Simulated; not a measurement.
**CH2Ge (triplet): PBE, BLYP, r2SCAN, B97M-V, PBE0, B3LYP over vertical spin and charge gaps, def2-QZVPP**

How well do these functionals follow the top wave-function level for CH2Ge (triplet) over vertical spin and charge gaps?

Program: an electronic-structure code, Gaussian basis. Level of theory: def2-QZVPP, all electrons in the functionals. These are calculated values, not measurements.

Plan: PBE, BLYP, r2SCAN, B97M-V, PBE0, B3LYP, at charge 0, triplet; charge 0, singlet; charge 0, quintet; charge 1, doublet; charge 1, quartet.

10 further runs of the same task are left out: 10 set aside as unsound or not needed.

## 1. The system

The geometry is a PBE0/def2-TZVP stationary point (not a proven minimum). No spin-orbit coupling is included. The filled d shell of Ge may be among the frozen orbitals whatever the setting's name suggests; the logs give the count.

4 atoms, charge 0, spin multiplicity 3.

Atoms are counted from 1 here; the program's logs count them from 0.

Bond lengths: Ge1–C2 1.905 Å, Ge1–H3 1.592 Å, C2–H4 1.091 Å. Angles: C2–Ge1–H3 95.9°, Ge1–C2–H4 136.5°.

As a file:

```xyz
4
CH2Ge
Ge    0.0000   -0.0446    0.2902
C     0.0000    0.1823   -1.6010
H     0.0000    1.5086    0.6403
H     0.0000   -0.4689   -2.4762
```

No dispersion term is added; B97M-V holds VV10 nonlocal correlation. B3LYP takes the VWN-RPA correlation.

The geometry shown and the zero of energy belong to the point charge 0, triplet. The yardstick, RCCSD(T), and other wave-function levels (R restricted, U unrestricted, valence and pair active spaces) come from earlier runs.

## 2. PBE, charge 0, triplet

Input file in.yaml:

```yaml
crystal:
  periodic: [false, false, false]
  atoms:
    - {symbol: Ge, position_ang: [0.000000, -0.044572, 0.290198]}
    - {symbol: C, position_ang: [0.000000, 0.182313, -1.601029]}
    - {symbol: H, position_ang: [0.000000, 1.508639, 0.640309]}
    - {symbol: H, position_ang: [0.000000, -0.468907, -2.476239]}
basis:
  gaussian: {orbitals: "def2-QZVPP.json"}
magnetization: {spin_polarized: true, initial_magnetization: 2}
hamiltonian: {xc: {name: PBE}}
output: {orbitals: {seedname: orbitals}}
```

Launch:

```bash
$ dft run in.yaml --threads 2 --pin off --events-out ev --progress --plain --max-ram 23808MiB --backend cuda --devices 0, --max-vram 18GiB
```

The log of the run, cut to the lines that bear on the results:

```text
Functional definition: PBE
  name "PBE"
  cite "Perdew, Burke & Ernzerhof, Phys. Rev. Lett. 77, 3865 (1996) doi:10.1103/PhysRevLett.77.3865"
  parent pbe
[...]
800 factors; their error is unknown
[...]
mean field -57574.87412621 eV, -2115.8375984870 hartree, gradient 4.3e-5 eV, S^2 2.006518; 7 other end points of the search recorded, 0 dependent functions left out
reference -57574.87416500 eV, -2115.8375999123 hartree; 21, 19 occupied and 185, 187 virtual orbitals, 800 factors
Total energy: -57574.87416500 eV, -2115.8375999123 hartree
```

Wall time 2.7 s (1 × H100 (card shared with other runs) with 2 threads of AMD EPYC 7R13, shared host); peak host memory 0.81 GiB.

From the report: ⟨S²⟩ of the determinant 2.007 (pure triplet: 2.00).

## 3. PBE, charge 0, singlet

in.yaml, as its differences from that of step 2:

```diff
@@ -9,3 +9,3 @@
   gaussian: {orbitals: "def2-QZVPP.json"}
-magnetization: {spin_polarized: true, initial_magnetization: 2}
+magnetization: {spin_polarized: true, initial_magnetization: 0}
 hamiltonian: {xc: {name: PBE}}
```

Launched as before.

The log of the run, cut to the lines that bear on the results:

```text
Functional definition: PBE
  name "PBE"
  cite "Perdew, Burke & Ernzerhof, Phys. Rev. Lett. 77, 3865 (1996) doi:10.1103/PhysRevLett.77.3865"
  parent pbe
[...]
800 factors; their error is unknown
[...]
mean field -57575.15250480 eV, -2115.8478287114 hartree, gradient 1.5e-5 eV, S^2 0.411316; 10 other end points of the search recorded, 0 dependent functions left out
reference -57575.15254233 eV, -2115.8478300906 hartree; 20, 20 occupied and 186, 186 virtual orbitals, 800 factors
Total energy: -57575.15254233 eV, -2115.8478300906 hartree
```

It took 3.9 s on 1 × H100 (card shared with other runs) with 2 threads of AMD EPYC 7R13, shared host; peak host memory 0.81 GiB.

From the report: ⟨S²⟩ of the determinant 0.411 (pure singlet: 0.00).

From charge 0, triplet: -26.9 kJ/mol.

## 4. PBE, charge 0, quintet

in.yaml, as its differences from that of step 3:

```diff
@@ -9,3 +9,3 @@
   gaussian: {orbitals: "def2-QZVPP.json"}
-magnetization: {spin_polarized: true, initial_magnetization: 0}
+magnetization: {spin_polarized: true, initial_magnetization: 4}
 hamiltonian: {xc: {name: PBE}}
```

Same command.

The log of the run, cut to the lines that bear on the results:

```text
Functional definition: PBE
  name "PBE"
  cite "Perdew, Burke & Ernzerhof, Phys. Rev. Lett. 77, 3865 (1996) doi:10.1103/PhysRevLett.77.3865"
  parent pbe
[...]
800 factors; their error is unknown
[...]
mean field -57571.96735422 eV, -2115.7307765867 hartree, gradient 1.2e-5 eV, S^2 6.006818; 1 other end points of the search recorded, 0 dependent functions left out
reference -57571.96739583 eV, -2115.7307781157 hartree; 22, 18 occupied and 184, 188 virtual orbitals, 800 factors
Total energy: -57571.96739583 eV, -2115.7307781157 hartree
```

Run time: 3.8 s. Hardware: 1 × H100 (card shared with other runs) with 2 threads of AMD EPYC 7R13, shared host; peak host memory 0.81 GiB.

From the report: ⟨S²⟩ of the determinant 6.007 (pure quintet: 6.00).

From charge 0, triplet: +280.5 kJ/mol.

## 5. PBE, charge 1, doublet

in.yaml, as its differences from that of step 4:

```diff
@@ -9,3 +9,4 @@
   gaussian: {orbitals: "def2-QZVPP.json"}
-magnetization: {spin_polarized: true, initial_magnetization: 4}
+total_charge: 1
+magnetization: {spin_polarized: true, initial_magnetization: 1}
 hamiltonian: {xc: {name: PBE}}
```

Launched as before.

The log of the run, cut to the lines that bear on the results:

```text
Functional definition: PBE
  name "PBE"
  cite "Perdew, Burke & Ernzerhof, Phys. Rev. Lett. 77, 3865 (1996) doi:10.1103/PhysRevLett.77.3865"
  parent pbe
[...]
800 factors; their error is unknown
[...]
mean field -57566.59599182 eV, -2115.5333826591 hartree, gradient 3.2e-5 eV, S^2 0.850718; 5 other end points of the search recorded, 0 dependent functions left out
reference -57566.59603268 eV, -2115.5333841608 hartree; 20, 19 occupied and 186, 187 virtual orbitals, 800 factors
Total energy: -57566.59603268 eV, -2115.5333841608 hartree
```

Run time: 2.6 s. Hardware: 1 × H100 (card shared with other runs) with 2 threads of AMD EPYC 7R13, shared host; peak host memory 0.8 GiB.

From the report: ⟨S²⟩ of the determinant 0.851 (pure doublet: 0.75).

From charge 0, triplet: +798.7 kJ/mol.

## 6. PBE, charge 1, quartet

in.yaml, as its differences from that of step 5:

```diff
@@ -10,3 +10,3 @@
 total_charge: 1
-magnetization: {spin_polarized: true, initial_magnetization: 1}
+magnetization: {spin_polarized: true, initial_magnetization: 3}
 hamiltonian: {xc: {name: PBE}}
```

The command is unchanged.

The log of the run, cut to the lines that bear on the results:

```text
Functional definition: PBE
  name "PBE"
  cite "Perdew, Burke & Ernzerhof, Phys. Rev. Lett. 77, 3865 (1996) doi:10.1103/PhysRevLett.77.3865"
  parent pbe
[...]
800 factors; their error is unknown
[...]
mean field -57565.29705751 eV, -2115.4856477036 hartree, gradient 2.9e-5 eV, S^2 3.756247; 1 other end points of the search recorded, 0 dependent functions left out
reference -57565.29710252 eV, -2115.4856493576 hartree; 21, 18 occupied and 185, 188 virtual orbitals, 800 factors
Total energy: -57565.29710252 eV, -2115.4856493576 hartree
```

Wall time 2.6 s (1 × H100 (card shared with other runs) with 2 threads of AMD EPYC 7R13, shared host); peak host memory 0.8 GiB.

From the report: ⟨S²⟩ of the determinant 3.756 (pure quartet: 3.75).

From charge 0, triplet: +924.0 kJ/mol.

## 7. BLYP, charge 0, triplet

in.yaml, as its differences from that of step 6:

```diff
@@ -9,5 +9,3 @@
   gaussian: {orbitals: "def2-QZVPP.json"}
-total_charge: 1
-magnetization: {spin_polarized: true, initial_magnetization: 3}
-hamiltonian: {xc: {name: PBE}}
-output: {orbitals: {seedname: orbitals}}
+magnetization: {spin_polarized: true, initial_magnetization: 2}
+hamiltonian: {xc: {name: BLYP}}
```

Launched as before.

The log of the run, cut to the lines that bear on the results:

```text
Functional definition: BLYP
  name "BLYP"
  cite "Becke, Phys. Rev. A 38, 3098 (1988) doi:10.1103/PhysRevA.38.3098"
  cite "Lee, Yang & Parr, Phys. Rev. B 37, 785 (1988) doi:10.1103/PhysRevB.37.785"
[...]
800 factors; their error is unknown
[...]
mean field -57586.27364266 eV, -2116.2565229895 hartree, gradient 1.8e-5 eV, S^2 2.005969; 7 other end points of the search recorded, 0 dependent functions left out
reference -57586.27393012 eV, -2116.2565335537 hartree; 21, 19 occupied and 185, 187 virtual orbitals, 800 factors
Total energy: -57586.27393012 eV, -2116.2565335537 hartree
```

It took 2.4 s on 1 × H100 (card shared with other runs) with 2 threads of AMD EPYC 7R13, shared host; peak host memory 0.8 GiB.

From the report: ⟨S²⟩ of the determinant 2.006 (pure triplet: 2.00).

## 8. BLYP, charge 0, singlet

in.yaml, as its differences from that of step 7:

```diff
@@ -9,3 +9,3 @@
   gaussian: {orbitals: "def2-QZVPP.json"}
-magnetization: {spin_polarized: true, initial_magnetization: 2}
+magnetization: {spin_polarized: true, initial_magnetization: 0}
 hamiltonian: {xc: {name: BLYP}}
```

The command is unchanged.

The log of the run, cut to the lines that bear on the results:

```text
Functional definition: BLYP
  name "BLYP"
  cite "Becke, Phys. Rev. A 38, 3098 (1988) doi:10.1103/PhysRevA.38.3098"
  cite "Lee, Yang & Parr, Phys. Rev. B 37, 785 (1988) doi:10.1103/PhysRevB.37.785"
[...]
800 factors; their error is unknown
[...]
mean field -57586.59977083 eV, -2116.2685079787 hartree, gradient 1.4e-5 eV, S^2 0.354265; 9 other end points of the search recorded, 0 dependent functions left out
reference -57586.60005928 eV, -2116.2685185792 hartree; 20, 20 occupied and 186, 186 virtual orbitals, 800 factors
Total energy: -57586.60005928 eV, -2116.2685185792 hartree
```

It took 3.9 s on 1 × H100 (card shared with other runs) with 2 threads of AMD EPYC 7R13, shared host; peak host memory 0.81 GiB.

From the report: ⟨S²⟩ of the determinant 0.354 (pure singlet: 0.00).

From charge 0, triplet: -31.5 kJ/mol.

## 9. BLYP, charge 0, quintet

in.yaml, as its differences from that of step 8:

```diff
@@ -9,3 +9,3 @@
   gaussian: {orbitals: "def2-QZVPP.json"}
-magnetization: {spin_polarized: true, initial_magnetization: 0}
+magnetization: {spin_polarized: true, initial_magnetization: 4}
 hamiltonian: {xc: {name: BLYP}}
```

Launched as before.

The log of the run, cut to the lines that bear on the results:

```text
Functional definition: BLYP
  name "BLYP"
  cite "Becke, Phys. Rev. A 38, 3098 (1988) doi:10.1103/PhysRevA.38.3098"
  cite "Lee, Yang & Parr, Phys. Rev. B 37, 785 (1988) doi:10.1103/PhysRevB.37.785"
[...]
800 factors; their error is unknown
[...]
mean field -57583.08852978 eV, -2116.1394722503 hartree, gradient 2.0e-5 eV, S^2 6.005868; 1 other end points of the search recorded, 0 dependent functions left out
reference -57583.08882005 eV, -2116.1394829172 hartree; 22, 18 occupied and 184, 188 virtual orbitals, 800 factors
Total energy: -57583.08882005 eV, -2116.1394829172 hartree
```

Wall time 4 s (1 × H100 (card shared with other runs) with 2 threads of AMD EPYC 7R13, shared host); peak host memory 0.8 GiB.

From the report: ⟨S²⟩ of the determinant 6.006 (pure quintet: 6.00).

From charge 0, triplet: +307.3 kJ/mol.

## 10. BLYP, charge 1, doublet

in.yaml, as its differences from that of step 9:

```diff
@@ -9,3 +9,4 @@
   gaussian: {orbitals: "def2-QZVPP.json"}
-magnetization: {spin_polarized: true, initial_magnetization: 4}
+total_charge: 1
+magnetization: {spin_polarized: true, initial_magnetization: 1}
 hamiltonian: {xc: {name: BLYP}}
```

Launched as before.

The log of the run, cut to the lines that bear on the results:

```text
Functional definition: BLYP
  name "BLYP"
  cite "Becke, Phys. Rev. A 38, 3098 (1988) doi:10.1103/PhysRevA.38.3098"
  cite "Lee, Yang & Parr, Phys. Rev. B 37, 785 (1988) doi:10.1103/PhysRevB.37.785"
[...]
800 factors; their error is unknown
[...]
mean field -57578.13322321 eV, -2115.9573680925 hartree, gradient 1.3e-5 eV, S^2 0.806145; 5 other end points of the search recorded, 0 dependent functions left out
reference -57578.13350786 eV, -2115.9573785534 hartree; 20, 19 occupied and 186, 187 virtual orbitals, 800 factors
Total energy: -57578.13350786 eV, -2115.9573785534 hartree
```

Run time: 2.2 s. Hardware: 1 × H100 (card shared with other runs) with 2 threads of AMD EPYC 7R13, shared host; peak host memory 0.8 GiB.

From the report: ⟨S²⟩ of the determinant 0.806 (pure doublet: 0.75).

From charge 0, triplet: +785.4 kJ/mol.

## 11. BLYP, charge 1, quartet

in.yaml, as its differences from that of step 10:

```diff
@@ -10,3 +10,3 @@
 total_charge: 1
-magnetization: {spin_polarized: true, initial_magnetization: 1}
+magnetization: {spin_polarized: true, initial_magnetization: 3}
 hamiltonian: {xc: {name: BLYP}}
```

Launched as before.

The log of the run, cut to the lines that bear on the results:

```text
Functional definition: BLYP
  name "BLYP"
  cite "Becke, Phys. Rev. A 38, 3098 (1988) doi:10.1103/PhysRevA.38.3098"
  cite "Lee, Yang & Parr, Phys. Rev. B 37, 785 (1988) doi:10.1103/PhysRevB.37.785"
[...]
800 factors; their error is unknown
[...]
mean field -57576.67572774 eV, -2115.9038061219 hartree, gradient 1.8e-5 eV, S^2 3.755873; 1 other end points of the search recorded, 0 dependent functions left out
reference -57576.67601997 eV, -2115.9038168610 hartree; 21, 18 occupied and 185, 188 virtual orbitals, 800 factors
Total energy: -57576.67601997 eV, -2115.9038168610 hartree
```

Run time: 1.9 s. Hardware: 1 × H100 (card shared with other runs) with 2 threads of AMD EPYC 7R13, shared host; peak host memory 0.8 GiB.

From the report: ⟨S²⟩ of the determinant 3.756 (pure quartet: 3.75).

From charge 0, triplet: +926.1 kJ/mol.

## 12. r2SCAN, charge 0, triplet

in.yaml, as its differences from that of step 11:

```diff
@@ -9,4 +9,3 @@
   gaussian: {orbitals: "def2-QZVPP.json"}
-total_charge: 1
-magnetization: {spin_polarized: true, initial_magnetization: 3}
-hamiltonian: {xc: {name: BLYP}}
+magnetization: {spin_polarized: true, initial_magnetization: 2}
+hamiltonian: {xc: {name: r2SCAN}}
```

Launched as before.

The log of the run, cut to the lines that bear on the results:

```text
Functional definition: r2SCAN
  name "r2SCAN"
  cite "Furness, Kaplan, Ning, Perdew & Sun, J. Phys. Chem. Lett. 11, 8208 (2020) doi:10.1021/acs.jpclett.0c02405"
  cite "Furness, Kaplan, Ning, Perdew & Sun, J. Phys. Chem. Lett. 11, 9248 (2020) doi:10.1021/acs.jpclett.0c03077"
  parent r2scan
[...]
800 factors; their error is unknown
[...]
mean field -57583.93961169 eV, -2116.1707489333 hartree, gradient 3.8e-5 eV, S^2 2.014682; 1 other end points of the search recorded, 0 dependent functions left out
reference -57583.93962720 eV, -2116.1707495033 hartree; 21, 19 occupied and 185, 187 virtual orbitals, 800 factors
Total energy: -57583.93962720 eV, -2116.1707495033 hartree
```

Wall time 1.7 s (1 × H100 (card shared with other runs) with 2 threads of AMD EPYC 7R13, shared host); peak host memory 0.83 GiB.

From the report: ⟨S²⟩ of the determinant 2.015 (pure triplet: 2.00).

## 13. r2SCAN, charge 0, singlet

in.yaml, as its differences from that of step 12:

```diff
@@ -9,3 +9,3 @@
   gaussian: {orbitals: "def2-QZVPP.json"}
-magnetization: {spin_polarized: true, initial_magnetization: 2}
+magnetization: {spin_polarized: true, initial_magnetization: 0}
 hamiltonian: {xc: {name: r2SCAN}}
```

The command is unchanged.

The log of the run, cut to the lines that bear on the results:

```text
Functional definition: r2SCAN
  name "r2SCAN"
  cite "Furness, Kaplan, Ning, Perdew & Sun, J. Phys. Chem. Lett. 11, 8208 (2020) doi:10.1021/acs.jpclett.0c02405"
  cite "Furness, Kaplan, Ning, Perdew & Sun, J. Phys. Chem. Lett. 11, 9248 (2020) doi:10.1021/acs.jpclett.0c03077"
  parent r2scan
[...]
800 factors; their error is unknown
[...]
mean field -57584.12116857 eV, -2116.1774210257 hartree, gradient 2.9e-5 eV, S^2 0.778123; 9 other end points of the search recorded, 0 dependent functions left out
reference -57584.12118401 eV, -2116.1774215931 hartree; 20, 20 occupied and 186, 186 virtual orbitals, 800 factors
Total energy: -57584.12118401 eV, -2116.1774215931 hartree
```

Wall time 7 s (1 × H100 (card shared with other runs) with 2 threads of AMD EPYC 7R13, shared host); peak host memory 0.86 GiB.

From the report: ⟨S²⟩ of the determinant 0.778 (pure singlet: 0.00). The determinant is far from a pure spin state, so its energy mixes those of several spin states (harmless only where they are near-degenerate, as at dissociation).

From charge 0, triplet: -17.5 kJ/mol.

## 14. r2SCAN, charge 0, quintet

in.yaml, as its differences from that of step 13:

```diff
@@ -9,3 +9,3 @@
   gaussian: {orbitals: "def2-QZVPP.json"}
-magnetization: {spin_polarized: true, initial_magnetization: 0}
+magnetization: {spin_polarized: true, initial_magnetization: 4}
 hamiltonian: {xc: {name: r2SCAN}}
```

Launched as before.

The log of the run, cut to the lines that bear on the results:

```text
Functional definition: r2SCAN
  name "r2SCAN"
  cite "Furness, Kaplan, Ning, Perdew & Sun, J. Phys. Chem. Lett. 11, 8208 (2020) doi:10.1021/acs.jpclett.0c02405"
  cite "Furness, Kaplan, Ning, Perdew & Sun, J. Phys. Chem. Lett. 11, 9248 (2020) doi:10.1021/acs.jpclett.0c03077"
  parent r2scan
[...]
800 factors; their error is unknown
[...]
mean field -57581.35018309 eV, -2116.0755891875 hartree, gradient 8.2e-5 eV, S^2 6.013386; 0 other end points of the search recorded, 0 dependent functions left out
reference -57581.35019942 eV, -2116.0755897876 hartree; 22, 18 occupied and 184, 188 virtual orbitals, 800 factors
Total energy: -57581.35019942 eV, -2116.0755897876 hartree
```

It took 2.9 s on 1 × H100 (card shared with other runs) with 2 threads of AMD EPYC 7R13, shared host; peak host memory 0.83 GiB.

From the report: ⟨S²⟩ of the determinant 6.013 (pure quintet: 6.00).

From charge 0, triplet: +249.8 kJ/mol.

## 15. r2SCAN, charge 1, doublet

in.yaml, as its differences from that of step 14:

```diff
@@ -9,3 +9,4 @@
   gaussian: {orbitals: "def2-QZVPP.json"}
-magnetization: {spin_polarized: true, initial_magnetization: 4}
+total_charge: 1
+magnetization: {spin_polarized: true, initial_magnetization: 1}
 hamiltonian: {xc: {name: r2SCAN}}
```

The command is unchanged.

The log of the run, cut to the lines that bear on the results:

```text
Functional definition: r2SCAN
  name "r2SCAN"
  cite "Furness, Kaplan, Ning, Perdew & Sun, J. Phys. Chem. Lett. 11, 8208 (2020) doi:10.1021/acs.jpclett.0c02405"
  cite "Furness, Kaplan, Ning, Perdew & Sun, J. Phys. Chem. Lett. 11, 9248 (2020) doi:10.1021/acs.jpclett.0c03077"
  parent r2scan
[...]
800 factors; their error is unknown
[...]
mean field -57575.50786195 eV, -2115.8608878459 hartree, gradient 2.1e-5 eV, S^2 1.090819; 3 other end points of the search recorded, 0 dependent functions left out
reference -57575.50787788 eV, -2115.8608884312 hartree; 20, 19 occupied and 186, 187 virtual orbitals, 800 factors
Total energy: -57575.50787788 eV, -2115.8608884312 hartree
```

It took 3 s on 1 × H100 (card shared with other runs) with 2 threads of AMD EPYC 7R13, shared host; peak host memory 0.82 GiB.

From the report: ⟨S²⟩ of the determinant 1.091 (pure doublet: 0.75).

From charge 0, triplet: +813.5 kJ/mol.

## 16. r2SCAN, charge 1, quartet

in.yaml, as its differences from that of step 15:

```diff
@@ -10,3 +10,3 @@
 total_charge: 1
-magnetization: {spin_polarized: true, initial_magnetization: 1}
+magnetization: {spin_polarized: true, initial_magnetization: 3}
 hamiltonian: {xc: {name: r2SCAN}}
```

Same command.

The log of the run, cut to the lines that bear on the results:

```text
Functional definition: r2SCAN
  name "r2SCAN"
  cite "Furness, Kaplan, Ning, Perdew & Sun, J. Phys. Chem. Lett. 11, 8208 (2020) doi:10.1021/acs.jpclett.0c02405"
  cite "Furness, Kaplan, Ning, Perdew & Sun, J. Phys. Chem. Lett. 11, 9248 (2020) doi:10.1021/acs.jpclett.0c03077"
  parent r2scan
[...]
800 factors; their error is unknown
[...]
mean field -57574.45524335 eV, -2115.8222048257 hartree, gradient 5.0e-5 eV, S^2 3.762857; 0 other end points of the search recorded, 0 dependent functions left out
reference -57574.45526005 eV, -2115.8222054395 hartree; 21, 18 occupied and 185, 188 virtual orbitals, 800 factors
Total energy: -57574.45526005 eV, -2115.8222054395 hartree
```

Wall time 1.8 s (1 × H100 (card shared with other runs) with 2 threads of AMD EPYC 7R13, shared host); peak host memory 0.83 GiB.

From the report: ⟨S²⟩ of the determinant 3.763 (pure quartet: 3.75).

From charge 0, triplet: +915.1 kJ/mol.

## 17. B97M-V, charge 0, triplet

in.yaml, as its differences from that of step 16:

```diff
@@ -9,4 +9,3 @@
   gaussian: {orbitals: "def2-QZVPP.json"}
-total_charge: 1
-magnetization: {spin_polarized: true, initial_magnetization: 3}
-hamiltonian: {xc: {name: r2SCAN}}
+magnetization: {spin_polarized: true, initial_magnetization: 2}
+hamiltonian: {xc: {name: B97M-V}}
```

Launched as before.

The log of the run, cut to the lines that bear on the results:

```text
Functional definition: B97M-V
  name "B97M-V"
  cite "Mardirossian & Head-Gordon, J. Chem. Phys. 142, 074111 (2015) doi:10.1063/1.4907719"
  cite "Becke, J. Chem. Phys. 107, 8554 (1997) doi:10.1063/1.475007"
  cite "Vydrov & Van Voorhis, J. Chem. Phys. 133, 244103 (2010) doi:10.1063/1.3521275"
  # Of w^i u^j: cxij and so on, Table III.
[...]
  gx(w, u) = cx00 + cx01*u + cx02*u^2 + (cx10 + cx11*u)*w
[...]
  gos(w, u) = cos00 + cos01*u + cos03*u^3 + cos10*w + cos32*w^3*u^2
[...]
      + integral(e_c_pw_mod_opposite_spin*gos(b97_w_opposite, b97_u_opposite)) + vv10(b, c)
800 factors; their error is unknown
[...]
mean field -57574.20960953 eV, -2115.8131779492 hartree, gradient 5.7e-5 eV, S^2 2.010890; 4 other end points of the search recorded, 0 dependent functions left out
reference -57574.20966476 eV, -2115.8131799791 hartree; 21, 19 occupied and 185, 187 virtual orbitals, 800 factors
Total energy: -57574.20966476 eV, -2115.8131799791 hartree
```

Wall time 2.8 s (1 × H100 (card shared with other runs) with 2 threads of AMD EPYC 7R13, shared host); peak host memory 0.88 GiB.

From the report: ⟨S²⟩ of the determinant 2.011 (pure triplet: 2.00).

(Part 1 of 2 ends here.)
